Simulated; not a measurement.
# YbSe, space group Fm-3m: a relaxation of cell and ions

With the program through its Python package.

`POSCAR_ybse`
```text
YbSe
1.0
   0.00000000    2.93350000    2.93350000
   2.93350000    0.00000000    2.93350000
   2.93350000    2.93350000    0.00000000
Yb Se
1 1
Direct
   0.00000000    0.00000000    0.00000000
   0.50000000    0.50000000    0.50000000
```

Run as a notebook:

**Cell 1**
```python
import warnings

import dft as az
from ase.io import read
import matplotlib.pyplot as plt
import numpy as np
```

**Cell 2**
```python
FUNCTIONAL = 'rpbe'
SCF_TOL = 1e-09
WIDTH_EV = 0.2
```

**Cell 3**
```python
def edges_and_angles(cell):
    cell = np.asarray(cell)
    a, b, c = np.linalg.norm(cell, axis=1)
    cosines = cell[1] @ cell[2] / (b * c), cell[0] @ cell[2] / (a * c), cell[0] @ cell[1] / (a * b)
    return (a, b, c, *np.degrees(np.arccos(cosines)))
```

**Cell 4**
```python
warnings.simplefilter('ignore', az.DeckWarning)

atoms = read('POSCAR_ybse', format='vasp')
structure = az.Crystal.from_ase(atoms)

len(structure.resolved().sites)
```
Output:
```text
2
```

**Cell 5**
```python
model = (
    structure.calculation()
    .functional(FUNCTIONAL)
    .accuracy('medium')
    .kpoints(5, center='monkhorst-pack')
    .scf(tolerance=SCF_TOL, lower_state_search='off')
    .occupations(az.OccupationsMethod.FERMI_DIRAC, width=WIDTH_EV)
    .basis(39 * az.Ry)
    .relax(fix_cell=['c/a', 'angles'], stress_tolerance=0.05)
)
steps = []
```

**Cell 6**
```python
def collect(event):
    if event['event'] == 'relax_step':
        steps.append(event['data'])


result = model.session().plan().execute(on_event=collect)
report = result.report
```

**Cell 7**
```python
report['n_kpoints'], report['n_symmetry_ops'], report['n_pw']
```
Output:
```text
(39, 4, 1459)
```

**Cell 8**
```python
report['n_iterations'], report['closed_by']
```
Output:
```text
(4, 'deck_thresholds')
```

**Cell 9**
```python
print('step   energy (eV)     max force (eV/A)   P (GPa)  SCF')
for s in steps:
    print(f'{s["step"]:4d} {s["lagrangian_ev"]:15.5f} {s["allowed_force_max_ev_ang"]:12.4f} {s["pressure_gpa"]:10.3f} {s["n_scf"]:5d}')
```
Output:
```text
step   energy (eV)     max force (eV/A)   P (GPa)  SCF
   1    -19286.17192       0.0000      1.905     9
   2    -19286.18241       0.0000     -0.516    10
   3    -19286.18345       0.0000     -0.038     7
   4    -19286.18349       0.0000     -0.037     4
```

**Cell 10**
```python
first, last = steps[0], steps[-1]
symbols = [site.symbol for site in result.lattice.sites]
print(f'energy gained {first["lagrangian_ev"] - last["lagrangian_ev"]:.4f} eV in {len(steps) - 1} steps')
for label, vectors in (('before', first['cell_ang']), ('after', result.lattice.cell_ang)):
    print(label, 'a b c (A) {:.4f} {:.4f} {:.4f}  angles {:.2f} {:.2f} {:.2f}'.format(*edges_and_angles(vectors)), f' V = {abs(np.linalg.det(vectors)):.3f} A^3')
print('final stress (GPa):', np.round(np.diag(report['stress_gpa']), 3) + 0.0)
```
Output:
```text
energy gained 0.0116 eV in 3 steps
before a b c (A) 4.1486 4.1486 4.1486  angles 60.00 60.00 60.00  V = 50.488 A^3
after a b c (A) 4.2044 4.2044 4.2044  angles 60.00 60.00 60.00  V = 52.554 A^3
final stress (GPa): [-0.037 -0.037 -0.037]
```

**Cell 11**
```python
print('relaxed fractional positions')
for site in result.lattice.sites:
    print(f'  {site.symbol:2s}', ' '.join(f'{v % 1:8.5f}' for v in np.round(site.position_frac, 5)))
```
Output:
```text
relaxed fractional positions
  Yb  0.00000  0.00000  0.00000
  Se  0.50000  0.50000  0.50000
```

**Cell 12**
```python
print('atom   start x y z (A)              end x y z (A)')
for symbol, a, b in zip(symbols, first['positions_ang'], last['positions_ang']):
    print(f'{symbol:3s}', ' '.join(f'{v:8.4f}' for v in a), '  ', ' '.join(f'{v:8.4f}' for v in b))
```
Output:
```text
atom   start x y z (A)              end x y z (A)
Yb    0.0000   0.0000   0.0000      0.0000  -0.0000   0.0000
Se    2.9335   2.9335   2.9335      2.9730   2.9730   2.9730
```

**Cell 13**
```python
fig, (top, bottom) = plt.subplots(2, 1, sharex=True, figsize=(4.5, 4))
top.plot([s['lagrangian_ev'] - last['lagrangian_ev'] for s in steps], 'o-')
top.set_ylabel('E - E(final) (eV)')
bottom.semilogy([max(s['allowed_force_max_ev_ang'], 1e-6) for s in steps], 's-')
bottom.set(xlabel='step', ylabel='largest force (eV/A)')
fig.tight_layout()
fig.savefig('relax.png', dpi=100)

for key in ('converged', 'n_iterations', 'n_electrons', 'n_kpoints', 'n_pw', 'n_symmetry_ops', 'free_energy_ev', 'fermi_energy_ev'):
    print(f'{key:18s} {report[key]}')
```
Output:
```text
converged          True
n_iterations       4
n_electrons        40.0
n_kpoints          39
n_pw               1459
n_symmetry_ops     4
free_energy_ev     -19286.183485420916
fermi_energy_ev    12.613933980555872
```

**Cell 14**
```python
print(model.to_yaml())
```
Output:
```text
crystal:
  lattice:
    - [0.0, 2.9335, 2.9335]
    - [2.9335, 0.0, 2.9335]
    - [2.9335, 2.9335, 0.0]
  atoms:
    - { symbol: Yb, position: [0.0, 0.0, 0.0] }
    - { symbol: Se, position: [0.5, 0.5, 0.5] }
accuracy: medium
basis:
  ecutwfc: 530.622031796766
kpoints:
  mp_grid:
    grid: [5, 5, 5]
    shift: [0.0, 0.0, 0.0]
hamiltonian:
  xc: rpbe
scf:
  convergence:
    dr2_threshold: 1.0e-09
  lower_state_search: "off"
  occupations:
    method: fermi_dirac
    width: 0.2
relax:
  cell:
    stress_tol: 0.05
    fix: [c/a, angles]
```

The settings weren't tested for convergence. Forces vanish by symmetry, so the ions can't move, and the end may be a saddle. An absolute Fermi energy rests on an arbitrary zero of the periodic potential and has no direct meaning. Energies along a relaxation are free energies. Rows at an unchanged volume are solved on a plane-wave basis chosen afresh for that cell, so the energy jumps there and such rows are no steps of the walk. A Fermi-Dirac width this large means warm electrons, whose thermal share enters the free energy. Edges and angles are those of the cell as typed, here a primitive one, not of the conventional cell. The starting cell is as deposited in a crystallographic database; the results hold for this polymorph, which needn't be the stable one. The script silences the warnings on its input, which a real study should read. Finished in 19 s on 1 thread of Arm Neoverse V2 (shared host), peak memory 0.55 GiB.

(Lines on the test bed's own set-up are left out of the output.)
